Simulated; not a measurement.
## Sr2CuSO2 under changes of volume

One of the cells (17.465 Å³/atom); the others are scaled copies at fixed shape and fractional positions:

```
CELL_PARAMETERS angstrom
3.90234 0.00000 0.00000
0.00000 3.90234 0.00000
0.00000 0.00000 6.88128
ATOMIC_POSITIONS crystal
Sr 0.00000 0.00000 0.75084
Sr 0.00000 0.00000 0.24916
Cu 0.50000 0.50000 0.00000
S 0.50000 0.50000 0.50000
O 0.50000 0.00000 0.00000
O 0.00000 0.50000 0.00000
```

The cell comes from a database or a generator and needn't be the stable form of this composition.

| Quantity | Value |
| --- | --- |
| Program | unnamed code |
| Functional | PBE |
| Potentials or basis | built-in PAW |
| Cutoff | 420 eV (not typed: the program's choice for these potentials) |
| k mesh | 7 × 7 × 4 |
| Occupations | fermi-dirac, width 0.05 eV |
| Spin | no spin polarisation |

```csv
volume (Å³/atom),energy over the lowest point (meV/atom),pressure (GPa),largest force (eV/Å)
16.417,?,?,?
16.766,7.16,3.6,0.125
17.116,1.53,1.6,0.002
17.465,0.00,-0.1,0.111
17.814,2.11,-1.7,0.215
18.164,7.45,-3.1,0.312
18.513,15.77,-4.4,0.401
```

Q: What does the run at 16.417 Å³/atom give?

A: Energy over the lowest point 17.31 meV/atom; pressure 5.8 GPa; largest force 0.258 eV/Å.

Worked out: A Birch-Murnaghan fit of order 3 (a polynomial in V^(-2/3)) to the other rows has its minimum at 17.43 Å³/atom with B0 = V·E''(V) = 84 GPa and B' = 4.4 at fixed shape and positions, which overstates the stiffness. It gives 17.28 meV/atom at 16.417 Å³/atom, against the run's 17.31, and -dE/dV = 5.8 GPa, against 5.8.

Energies are extrapolated to zero smearing.

Caveats: an odd number of electrons without spin polarisation forces a metal; a magnetic or distorted state may lie lower; the run has no spin polarisation.

Cost: 7 timed runs behind this (PBE single point; inputs of 6 atoms) took 4.1 to 5.9 s of wall time each (median 4.9 s), on 2 threads of Arm Neoverse V1. Launch command: `dft run input.yaml --threads 2 --pin off --max-ram 5120MiB --backend cpu --events-out ev --progress --plain --runs-dir out`. The hosts were shared, so the times are rough. The program was a development build.
